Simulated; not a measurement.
The system is BIr.

```
CELL_PARAMETERS angstrom
3.04211 0.00000 0.00000
-1.52105 2.63454 0.00000
0.00000 0.00000 2.70297
ATOMIC_POSITIONS crystal
Ir 0.66667 0.33333 0.00000
B 0.00000 0.00000 0.50000
```

The cell comes from a database or a generator and needn't be the stable form of this composition.

```yaml
Program: an electronic-structure code
Task: relaxation of cell and atoms
Functional: PBEsol
Dispersion: D3(BJ)
Potentials_or_basis: built-in PAW
Cutoff: "420 eV (not typed: the program's choice for these potentials)"
k_mesh: 10 × 10 × 10
Occupations: fermi-dirac, width 0.05 eV
Spin: no spin polarisation
```

At the start: volume 10.83 Å³/atom.

Task: Where does the relaxation end?

Result: It ends after 6 steps and the volume is 10.42 Å³/atom (-3.8 %); space group P-6m2 (No. 187, to 0.05 Å).

Step by step:
| step | energy change (eV) | largest force (eV/Å) | volume (Å³) |
| --- | --- | --- | --- |
| 1 | 0.0000 | 0.0000 | 21.66 |
| 2 | -0.0264 | 0.0000 | 20.53 |
| 3 | -0.0323 | 0.0000 | 20.87 |
| 4 | -0.0324 | 0.0000 | 20.85 |
| 5 | -0.0324 | 0.0000 | 20.85 |
| 6 | -0.0317 | 0.0000 | 20.85 |

Final structure:
```yaml
crystal:
  lattice:
    - [2.99220, 0.00000, 0.00000]
    - [-1.49610, 2.59132, 0.00000]
    - [0.00000, 0.00000, 2.68867]
  atoms:
    - { symbol: Ir, position: [0.66667, 0.33333, 0.00000] }
    - { symbol: B, position: [0.00000, 0.00000, 0.50000] }
```

Caveat: the plane-wave basis is chosen anew once the cell has moved, so the energies of steps on either side of that aren't comparable; pairwise dispersion overbinds metals, which lowers pressure and volume; the PAW data sets come from PBE, with cores solved anew for the run's functional, which leaves a small shift of forces and pressure.

Run time: the PBEsol+D3(BJ) cell relaxation behind this (2 atoms in its input) took 30 s of wall time on 2 threads of AMD EPYC (Zen 3), with a peak memory of 0.37 GiB. The command was `dft run input.yaml --threads 2 --pin off --max-ram 5632MiB --backend cpu --events-out ev --progress --plain --runs-dir out`. The host was shared with other jobs. The program was a development build.
